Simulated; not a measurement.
# CO2 with SbH3: superposition error and deformation, part 2 of 3

Gaussian basis. Earlier steps stand in the parts before.

### Step 13. CCSD(T)/def2-TZVPPD

The inputs:

a/in.yaml

```yaml
crystal:
  periodic: [false, false, false]
  atoms:
    - {symbol: O, position_ang: [-1.093512, -0.057732, -1.905807]}
    - {symbol: C, position_ang: [0.046079, -0.052447, -2.109563]}
    - {symbol: O, position_ang: [1.183311, -0.047176, -2.315939]}
basis:
  gaussian: {orbitals: "def2-TZVPPD.json"}
correlation: {method: ccsd_t}
```

b/in.yaml

```yaml
crystal:
  periodic: [false, false, false]
  atoms:
    - {symbol: Sb, position_ang: [-0.737011, 0.036874, 1.756121]}
    - {symbol: H, position_ang: [0.538787, 0.078206, 2.891651]}
    - {symbol: H, position_ang: [0.019241, 1.242700, 0.810789]}
    - {symbol: H, position_ang: [0.043106, -1.200524, 0.872848]}
basis:
  gaussian: {orbitals: "def2-TZVPPD.json"}
correlation: {method: ccsd_t}
```

One command serves all of them, each in its own folder.

Run with:

```bash
$ dft run in.yaml --threads 4 --pin off --events-out ev --progress --plain --max-ram 9574MiB
```

Output in a, shortened:

```text
Functional definition: HF
  name "HF"
  cite "Fock, Z. Phys. 61, 126 (1930) doi:10.1007/BF01340294"
  parent pbe
[...]
741 factors; integrals over basis functions are off by at most 8.6e-4 eV
[...]
mean field -5108.05466595 eV, -187.7175466099 hartree, gradient 7.9e-7 eV, S^2 0.000000; 0 other end points of the search recorded, 0 dependent functions left out
3 core orbitals not correlated: weight in the atoms' cores, before any rotation towards them, 1.000 or more for the frozen orbitals, at most 0.000 for the correlated occupied ones
reference -5108.05466595 eV, -187.7175466099 hartree; 8, 8 occupied and 106, 106 virtual orbitals, 741 factors
second order -16.32782128 eV of doubles, -0.00000000 eV of singles
cycle   1  -15.49511202 eV  change    8.3e-1 eV  update   1.2e-1
[...]
cycle   8  -16.08975155 eV  change   -9.0e-6 eV  update   2.0e-5
perturbative correction -0.77105476 eV, -0.0283357397 hartree
Total energy: -5124.91547226 eV, -188.3371698130 hartree
```

b printed, shortened:

```text
[... 4 set-up lines as earlier in the session ...]
[...]
765 factors; integrals over basis functions are off by at most 6.0e-4 eV
[...]
mean field -6557.41273325 eV, -240.9804731730 hartree, gradient 1.3e-6 eV, S^2 0.000000; 0 other end points of the search recorded, 0 dependent functions left out
4 core orbitals not correlated: weight in the atoms' cores, before any rotation towards them, 1.000 or more for the frozen orbitals, at most 0.000 for the correlated occupied ones
reference -6557.41273325 eV, -240.9804731730 hartree; 9, 9 occupied and 94, 94 virtual orbitals, 765 factors
second order -10.07414739 eV of doubles, -0.00000000 eV of singles
cycle   1  -10.02437926 eV  change    5.0e-2 eV  update   7.8e-2
[...]
cycle   9  -10.35830725 eV  change   -9.8e-7 eV  update   7.4e-6
perturbative correction -0.26881348 eV, -0.0098787133 hartree
Total energy: -6568.03985399 eV, -241.3710126569 hartree
```

Wall times: 0.8 s (a), 0.95 s (b) on 4 threads of AMD EPYC 9R45, shared host.

### Step 14. Relaxing CO2 alone

relax-a/in.yaml

```yaml
crystal:
  periodic: [false, false, false]
  atoms:
    - {symbol: O, position_ang: [-1.093512, -0.057732, -1.905807]}
    - {symbol: C, position_ang: [0.046079, -0.052447, -2.109563]}
    - {symbol: O, position_ang: [1.183311, -0.047176, -2.315939]}
basis:
  gaussian: {orbitals: def2-TZVP}
hamiltonian: {xc: pbe0, dispersion: d4}
relax: {f_tol: 0.005, max_steps: 200}
```

Run with:

```bash
$ dft run in.yaml --threads 4 --pin off --events-out ev --progress --plain --max-ram 9574MiB
```

Log, shortened:

```text
[... 5 set-up lines as earlier in the session ...]
[...]
482 factors; their error is unknown
[...]
mean field -5128.43633080 eV, -188.4665589779 hartree, gradient 1.3e-5 eV, S^2 0.000000; 0 other end points of the search recorded, 0 dependent functions left out
[...]
reference -5128.43644648 eV, -188.4665632289 hartree; 11, 11 occupied and 82, 82 virtual orbitals, 482 factors
Total energy: -5128.45819781 eV, -188.4673625758 hartree
Atom 0 at    -1.093164    -0.057730    -1.905362 Å, force     0.000638     0.000003    -0.000117 eV/Å
Atom 1 at     0.045292    -0.052452    -2.110436 Å, force     0.000190     0.000001    -0.000031 eV/Å
Atom 2 at     1.183750    -0.047173    -2.315511 Å, force    -0.000828    -0.000004     0.000148 eV/Å
Dipole moment:    -0.000002    -0.000000     0.000000 e Å
```

Run time: 0.75 s. Hardware: 4 threads of AMD EPYC 9R45, shared host.

The steps of the relaxation:

| step | energy from step 1 (eV) | largest force component (eV/Å) |
| --- | --- | --- |
| 1 | 0.0000 | 0.1808 |
| 2 | -0.0001 | 0.0317 |
| 3 | -0.0001 | 0.0008 |

Close pairs (by a distance rule), those that changed most:

| bond | before (Å) | after (Å) | change (Å) |
| --- | --- | --- | --- |
| C2–O3 | 1.156 | 1.157 | +0.001 |
| O1–C2 | 1.158 | 1.157 | -0.001 |

### Step 15. Relaxing SbH3 alone

relax-b/in.yaml

```yaml
crystal:
  periodic: [false, false, false]
  atoms:
    - {symbol: Sb, position_ang: [-0.737011, 0.036874, 1.756121]}
    - {symbol: H, position_ang: [0.538787, 0.078206, 2.891651]}
    - {symbol: H, position_ang: [0.019241, 1.242700, 0.810789]}
    - {symbol: H, position_ang: [0.043106, -1.200524, 0.872848]}
basis:
  gaussian: {orbitals: def2-TZVP}
hamiltonian: {xc: pbe0, dispersion: d4}
relax: {f_tol: 0.005, max_steps: 200}
```

Run with:

```bash
$ dft run in.yaml --threads 4 --pin off --events-out ev --progress --plain --max-ram 9574MiB
```

Log, shortened:

```text
[... 5 set-up lines as earlier in the session ...]
[...]
573 factors; their error is unknown
[...]
mean field -6585.96911131 eV, -242.0299007105 hartree, gradient 1.2e-5 eV, S^2 0.000000; 0 other end points of the search recorded, 0 dependent functions left out
[...]
Total energy: -6586.00357680 eV, -242.0311672937 hartree
Atom 0 at    -0.733958     0.036881     1.756069 Å, force    -0.003552    -0.000013     0.000912 eV/Å
Atom 1 at     0.538043     0.078237     2.894095 Å, force     0.001887     0.000082     0.002598 eV/Å
Atom 2 at     0.018091     1.242448     0.809571 Å, force     0.000809     0.002358    -0.001818 eV/Å
Atom 3 at     0.041946    -1.200311     0.871674 Å, force     0.000856    -0.002427    -0.001692 eV/Å
Dipole moment:    -0.063235    -0.000220     0.015640 e Å
```

Run time: 0.7 s. Hardware: 4 threads of AMD EPYC 9R45, shared host.

Along the way:

```
step  energy from step 1 (eV)  largest force component (eV/Å)
   1                   0.0000                          0.0462
   2                   0.0001                          0.0441
   3                  -0.0001                          0.0036
```

Distances of close pairs at the start and the end, largest changes first:

| bond | before (Å) | after (Å) | change (Å) |
| --- | --- | --- | --- |
| Sb1–H4 | 1.709 | 1.707 | -0.001 |
| Sb1–H3 | 1.709 | 1.707 | -0.001 |
| Sb1–H2 | 1.708 | 1.707 | -0.001 |

### Step 16. PBE-D4/def2-TZVPPD

free-a/in.yaml

```yaml
crystal:
  periodic: [false, false, false]
  atoms:
    - {symbol: O, position_ang: [-1.093164, -0.057730, -1.905362]}
    - {symbol: C, position_ang: [0.045292, -0.052452, -2.110436]}
    - {symbol: O, position_ang: [1.183750, -0.047173, -2.315511]}
basis:
  gaussian: {orbitals: "def2-TZVPPD.json"}
hamiltonian: {xc: pbe, dispersion: d4}
```

free-b/in.yaml

```yaml
crystal:
  periodic: [false, false, false]
  atoms:
    - {symbol: Sb, position_ang: [-0.733958, 0.036881, 1.756069]}
    - {symbol: H, position_ang: [0.538043, 0.078237, 2.894095]}
    - {symbol: H, position_ang: [0.018091, 1.242448, 0.809571]}
    - {symbol: H, position_ang: [0.041946, -1.200311, 0.871674]}
basis:
  gaussian: {orbitals: "def2-TZVPPD.json"}
hamiltonian: {xc: pbe, dispersion: d4}
```

The same command starts each run, in its folder.

Run with:

```bash
$ dft run in.yaml --threads 4 --pin off --events-out ev --progress --plain --max-ram 9574MiB
```

Output in free-a, shortened:

```text
[... 4 set-up lines as earlier in the session ...]
[...]
542 factors; their error is unknown
[...]
mean field -5128.78655745 eV, -188.4794295700 hartree, gradient 5.8e-5 eV, S^2 0.000000; 0 other end points of the search recorded, 0 dependent functions left out
reference -5128.78660589 eV, -188.4794313502 hartree; 11, 11 occupied and 106, 106 virtual orbitals, 542 factors
Total energy: -5128.81334716 eV, -188.4804140737 hartree
```

Log of free-b, shortened:

```text
[... 4 set-up lines as earlier in the session ...]
[...]
590 factors; their error is unknown
[...]
mean field -6585.59088504 eV, -242.0160011515 hartree, gradient 2.2e-5 eV, S^2 0.000000; 0 other end points of the search recorded, 0 dependent functions left out
reference -6585.59092140 eV, -242.0160024877 hartree; 13, 13 occupied and 94, 94 virtual orbitals, 590 factors
Total energy: -6585.63277114 eV, -242.0175404372 hartree
```

They took 0.2 s (free-a), 0.2 s (free-b) on 4 threads of AMD EPYC 9R45, shared host.

### Step 17. r2SCAN-D4/def2-TZVPPD

The same edit goes into each in.yaml of step 16 (free-a, free-b):

```diff
-hamiltonian: {xc: pbe, dispersion: d4}
+hamiltonian: {xc: r2scan, dispersion: d4}
```

The same command starts each run, in its folder.

Run with:

```bash
$ dft run in.yaml --threads 4 --pin off --events-out ev --progress --plain --max-ram 9574MiB
```

Output in free-a, shortened:

```text
[... 5 set-up lines as earlier in the session ...]
[...]
542 factors; their error is unknown
[...]
mean field -5131.52710172 eV, -188.5801427140 hartree, gradient 1.1e-5 eV, S^2 0.000000; 0 other end points of the search recorded, 0 dependent functions left out
reference -5131.52711857 eV, -188.5801433333 hartree; 11, 11 occupied and 106, 106 virtual orbitals, 542 factors
Total energy: -5131.53317560 eV, -188.5803659252 hartree
```

Output in free-b, shortened:

```text
[... 5 set-up lines as earlier in the session ...]
[...]
590 factors; their error is unknown
[...]
mean field -6588.41719149 eV, -242.1198659976 hartree, gradient 2.1e-5 eV, S^2 0.000000; 0 other end points of the search recorded, 0 dependent functions left out
reference -6588.41720254 eV, -242.1198664037 hartree; 13, 13 occupied and 94, 94 virtual orbitals, 590 factors
Total energy: -6588.42611732 eV, -242.1201940160 hartree
```

Wall times: 0.4 s (free-a), 0.35 s (free-b) on 4 threads of AMD EPYC 9R45, shared host.

### Step 18. PBE0-D4/def2-TZVPPD

Each input of step 17 (free-a, free-b) changes in the same lines:

```diff
-hamiltonian: {xc: r2scan, dispersion: d4}
+hamiltonian: {xc: pbe0, dispersion: d4}
+output: {orbitals: {seedname: orbitals}}
```

One command serves all of them, each in its own folder.

Run with:

```bash
$ dft run in.yaml --threads 4 --pin off --events-out ev --progress --plain --max-ram 9574MiB
```

Log of free-a, shortened:

```text
[... 5 set-up lines as earlier in the session ...]
[...]
542 factors; their error is unknown
[...]
mean field -5128.45631545 eV, -188.4672934003 hartree, gradient 4.3e-5 eV, S^2 0.000000; 0 other end points of the search recorded, 0 dependent functions left out
reference -5128.45634979 eV, -188.4672946624 hartree; 11, 11 occupied and 106, 106 virtual orbitals, 542 factors
Total energy: -5128.47810113 eV, -188.4680940092 hartree
```

free-b printed, shortened:

```text
[... 5 set-up lines as earlier in the session ...]
[...]
660 factors; their error is unknown
[...]
mean field -6585.98575790 eV, -242.0305124615 hartree, gradient 4.1e-5 eV, S^2 0.000000; 0 other end points of the search recorded, 0 dependent functions left out
reference -6585.98578464 eV, -242.0305134440 hartree; 13, 13 occupied and 94, 94 virtual orbitals, 660 factors
Total energy: -6586.02012934 eV, -242.0317755886 hartree
```

They took 0.25 s (free-a), 0.25 s (free-b) on 4 threads of AMD EPYC 9R45, shared host.

### Step 19. B3LYP-D4/def2-TZVPPD

Each input of step 18 (free-a, free-b) changes in the same lines:

```diff
-hamiltonian: {xc: pbe0, dispersion: d4}
-output: {orbitals: {seedname: orbitals}}
+hamiltonian: {xc: {name: B3LYP}, dispersion: d4}
```

The same command starts each run, in its folder.

Run with:

```bash
$ dft run in.yaml --threads 4 --pin off --events-out ev --progress --plain --max-ram 9574MiB
```

Log of free-a, shortened:

```text
[... 6 set-up lines as earlier in the session ...]
[...]
542 factors; their error is unknown
[...]
mean field -5133.99215664 eV, -188.6707318118 hartree, gradient 3.4e-5 eV, S^2 0.000000; 0 other end points of the search recorded, 0 dependent functions left out
reference -5133.99237880 eV, -188.6707399758 hartree; 11, 11 occupied and 106, 106 virtual orbitals, 542 factors
Total energy: -5134.03577024 eV, -188.6723345818 hartree
```

Output in free-b, shortened:

```text
[... 6 set-up lines as earlier in the session ...]
[...]
660 factors; their error is unknown
[...]
mean field -6588.38577462 eV, -242.1187114491 hartree, gradient 8.3e-5 eV, S^2 0.000000; 0 other end points of the search recorded, 0 dependent functions left out
reference -6588.38598308 eV, -242.1187191096 hartree; 13, 13 occupied and 94, 94 virtual orbitals, 660 factors
Total energy: -6588.45484099 eV, -242.1212495914 hartree
```

Times: 0.25 s (free-a), 0.3 s (free-b) on 4 threads of AMD EPYC 9R45, shared host.

### Step 20. wB97X-V/def2-TZVPPD

The same edit goes into each in.yaml of step 19 (free-a, free-b):

```diff
-hamiltonian: {xc: {name: B3LYP}, dispersion: d4}
+hamiltonian: {xc: {name: wB97X-V}}
```

One command serves all of them, each in its own folder.

Run with:

```bash
$ dft run in.yaml --threads 4 --pin off --events-out ev --progress --plain --max-ram 9574MiB
```

Log of free-a, shortened:

```text
[... 5 set-up lines as earlier in the session ...]
[...]
      + integral(e_c_pw_opposite_spin*poly(b97_u_opposite, cos0, cos1)) + vv10(b, c)
542 factors; their error is unknown
151 factors; integrals over basis functions are off by at most 6.8e-5 eV
[...]
mean field -5132.21258553 eV, -188.6053337795 hartree, gradient 8.9e-6 eV, S^2 0.000000; 0 other end points of the search recorded, 0 dependent functions left out
reference -5132.21258329 eV, -188.6053336973 hartree; 11, 11 occupied and 106, 106 virtual orbitals, 542 factors
Total energy: -5132.21258329 eV, -188.6053336973 hartree
```

free-b printed, shortened:

```text
[... 5 set-up lines as earlier in the session ...]
[...]
      + integral(e_c_pw_opposite_spin*poly(b97_u_opposite, cos0, cos1)) + vv10(b, c)
647 factors; their error is unknown
188 factors; integrals over basis functions are off by at most 2.2e-5 eV
[...]
mean field -6585.39299540 eV, -242.0087288414 hartree, gradient 5.9e-5 eV, S^2 0.000000; 0 other end points of the search recorded, 0 dependent functions left out
reference -6585.39299362 eV, -242.0087287758 hartree; 13, 13 occupied and 94, 94 virtual orbitals, 647 factors
Total energy: -6585.39299362 eV, -242.0087287758 hartree
```

They took 0.5 s (free-a), 0.65 s (free-b) on 4 threads of AMD EPYC 9R45, shared host.

### Step 21. wB97M-V/def2-TZVPPD

Each input of step 20 (free-a, free-b) changes in the same lines:

```diff
-hamiltonian: {xc: {name: wB97X-V}}
+hamiltonian: {xc: {name: wB97M-V}}
```

The same command starts each run, in its folder.

Run with:

```bash
$ dft run in.yaml --threads 4 --pin off --events-out ev --progress --plain --max-ram 9574MiB
```

Log of free-a, shortened:

```text
[... 5 set-up lines as earlier in the session ...]
  # Of w^i u^j: cxij and so on, Table III.
[...]
  gx(w, u) = 1 - cx + cx01*u + cx10*w
[...]
      + integral(e_c_pw_mod_opposite_spin*gos(b97_w_opposite, b97_u_opposite)) + vv10(b, c)
542 factors; their error is unknown
151 factors; integrals over basis functions are off by at most 6.8e-5 eV
[...]
mean field -5132.72895538 eV, -188.6243100216 hartree, gradient 7.2e-6 eV, S^2 0.000000; 0 other end points of the search recorded, 0 dependent functions left out
reference -5132.72901335 eV, -188.6243121520 hartree; 11, 11 occupied and 106, 106 virtual orbitals, 542 factors
Total energy: -5132.72901335 eV, -188.6243121520 hartree
```

free-b printed, shortened:

```text
[... 5 set-up lines as earlier in the session ...]
  # Of w^i u^j: cxij and so on, Table III.
[...]
  gx(w, u) = 1 - cx + cx01*u + cx10*w
[...]
      + integral(e_c_pw_mod_opposite_spin*gos(b97_w_opposite, b97_u_opposite)) + vv10(b, c)
640 factors; their error is unknown
188 factors; integrals over basis functions are off by at most 2.2e-5 eV
[...]
mean field -6584.47436558 eV, -241.9749698179 hartree, gradient 2.9e-5 eV, S^2 0.000000; 0 other end points of the search recorded, 0 dependent functions left out
reference -6584.47440993 eV, -241.9749714478 hartree; 13, 13 occupied and 94, 94 virtual orbitals, 640 factors
Total energy: -6584.47440993 eV, -241.9749714478 hartree
```

They took 0.6 s (free-a), 0.65 s (free-b) on 4 threads of AMD EPYC 9R45, shared host.

### Step 22. B2PLYP/def2-TZVPPD

The same edit goes into each in.yaml of step 21 (free-a, free-b):

```diff
-hamiltonian: {xc: {name: wB97M-V}}
+hamiltonian: {xc: {name: B2PLYP}}
```

The same command starts each run, in its folder.

Run with:

```bash
$ dft run in.yaml --threads 4 --pin off --events-out ev --progress --plain --max-ram 9574MiB
```

Output in free-a, shortened:

```text
[... 5 set-up lines as earlier in the session ...]
[...]
745 factors; integrals over basis functions are off by at most 9.3e-4 eV
[...]
mean field -5125.35464919 eV, -188.3533092677 hartree, gradient 2.2e-6 eV, S^2 0.000000; 0 other end points of the search recorded, 0 dependent functions left out
3 core orbitals not correlated: weight in the atoms' cores, before any rotation towards them, 1.000 or more for the frozen orbitals, at most 0.000 for the correlated occupied ones
reference -5125.35478190 eV, -188.3533141447 hartree; 8, 8 occupied and 106, 106 virtual orbitals, 745 factors
second order -20.07346604 eV of doubles, -0.00000000 eV of singles
Total energy: -5130.77461773 eV, -188.5524894377 hartree
```

Log of free-b, shortened:

```text
[... 5 set-up lines as earlier in the session ...]
[...]
766 factors; integrals over basis functions are off by at most 7.0e-4 eV
[...]
mean field -6576.87527672 eV, -241.6957084534 hartree, gradient 1.9e-6 eV, S^2 0.000000; 0 other end points of the search recorded, 0 dependent functions left out
4 core orbitals not correlated: weight in the atoms' cores, before any rotation towards them, 1.000 or more for the frozen orbitals, at most 0.000 for the correlated occupied ones
reference -6576.87540735 eV, -241.6957132538 hartree; 9, 9 occupied and 94, 94 virtual orbitals, 766 factors
second order -11.97114439 eV of doubles, -0.00000000 eV of singles
Total energy: -6580.10761633 eV, -241.8144947432 hartree
```

They took 0.4 s (free-a), 0.45 s (free-b) on 4 threads of AMD EPYC 9R45, shared host.

### Step 23. BLYP-D4/def2-TZVPPD

The same edit goes into each in.yaml of step 22 (free-a, free-b):

```diff
-hamiltonian: {xc: {name: B2PLYP}}
+hamiltonian: {xc: {name: BLYP}, dispersion: d4}
```

One command serves all of them, each in its own folder.

Run with:

```bash
$ dft run in.yaml --threads 4 --pin off --events-out ev --progress --plain --max-ram 9574MiB
```

Log of free-a, shortened:

```text
[... 4 set-up lines as earlier in the session ...]
[...]
542 factors; their error is unknown
[...]
mean field -5133.55992096 eV, -188.6548474432 hartree, gradient 8.8e-6 eV, S^2 0.000000; 0 other end points of the search recorded, 0 dependent functions left out
reference -5133.56022116 eV, -188.6548584754 hartree; 11, 11 occupied and 106, 106 virtual orbitals, 542 factors
Total energy: -5133.62340676 eV, -188.6571805036 hartree
```

Output in free-b, shortened:

```text
[... 4 set-up lines as earlier in the session ...]
[...]
590 factors; their error is unknown
[...]
mean field -6584.43683526 eV, -241.9735906041 hartree, gradient 2.1e-5 eV, S^2 0.000000; 0 other end points of the search recorded, 0 dependent functions left out
reference -6584.43711758 eV, -241.9736009793 hartree; 13, 13 occupied and 94, 94 virtual orbitals, 590 factors
Total energy: -6584.53330657 eV, -241.9771358595 hartree
```

Wall times: 0.25 s (free-a), 0.25 s (free-b) on 4 threads of AMD EPYC 9R45, shared host.

### Step 24. revPBE-D4/def2-TZVPPD

The same edit goes into each in.yaml of step 23 (free-a, free-b):

```diff
-hamiltonian: {xc: {name: BLYP}, dispersion: d4}
+hamiltonian: {xc: {name: revPBE}, dispersion: d4}
```

One command serves all of them, each in its own folder.

Run with:

```bash
$ dft run in.yaml --threads 4 --pin off --events-out ev --progress --plain --max-ram 9574MiB
```

free-a printed, shortened:

```text
[... 4 set-up lines as earlier in the session ...]
[...]
542 factors; their error is unknown
[...]
mean field -5132.71215718 eV, -188.6236926991 hartree, gradient 6.2e-5 eV, S^2 0.000000; 0 other end points of the search recorded, 0 dependent functions left out
reference -5132.71221643 eV, -188.6236948767 hartree; 11, 11 occupied and 106, 106 virtual orbitals, 542 factors
Total energy: -5132.81713330 eV, -188.6275505002 hartree
```

Output in free-b, shortened:

```text
[... 4 set-up lines as earlier in the session ...]
[...]
590 factors; their error is unknown
[...]
mean field -6587.26614893 eV, -242.0775659639 hartree, gradient 2.0e-5 eV, S^2 0.000000; 0 other end points of the search recorded, 0 dependent functions left out
reference -6587.26619526 eV, -242.0775676664 hartree; 13, 13 occupied and 94, 94 virtual orbitals, 590 factors
Total energy: -6587.40412917 eV, -242.0826366443 hartree
```

Times: 0.25 s (free-a), 0.25 s (free-b) on 4 threads of AMD EPYC 9R45, shared host.

(Part 2 of 3 ends here.)
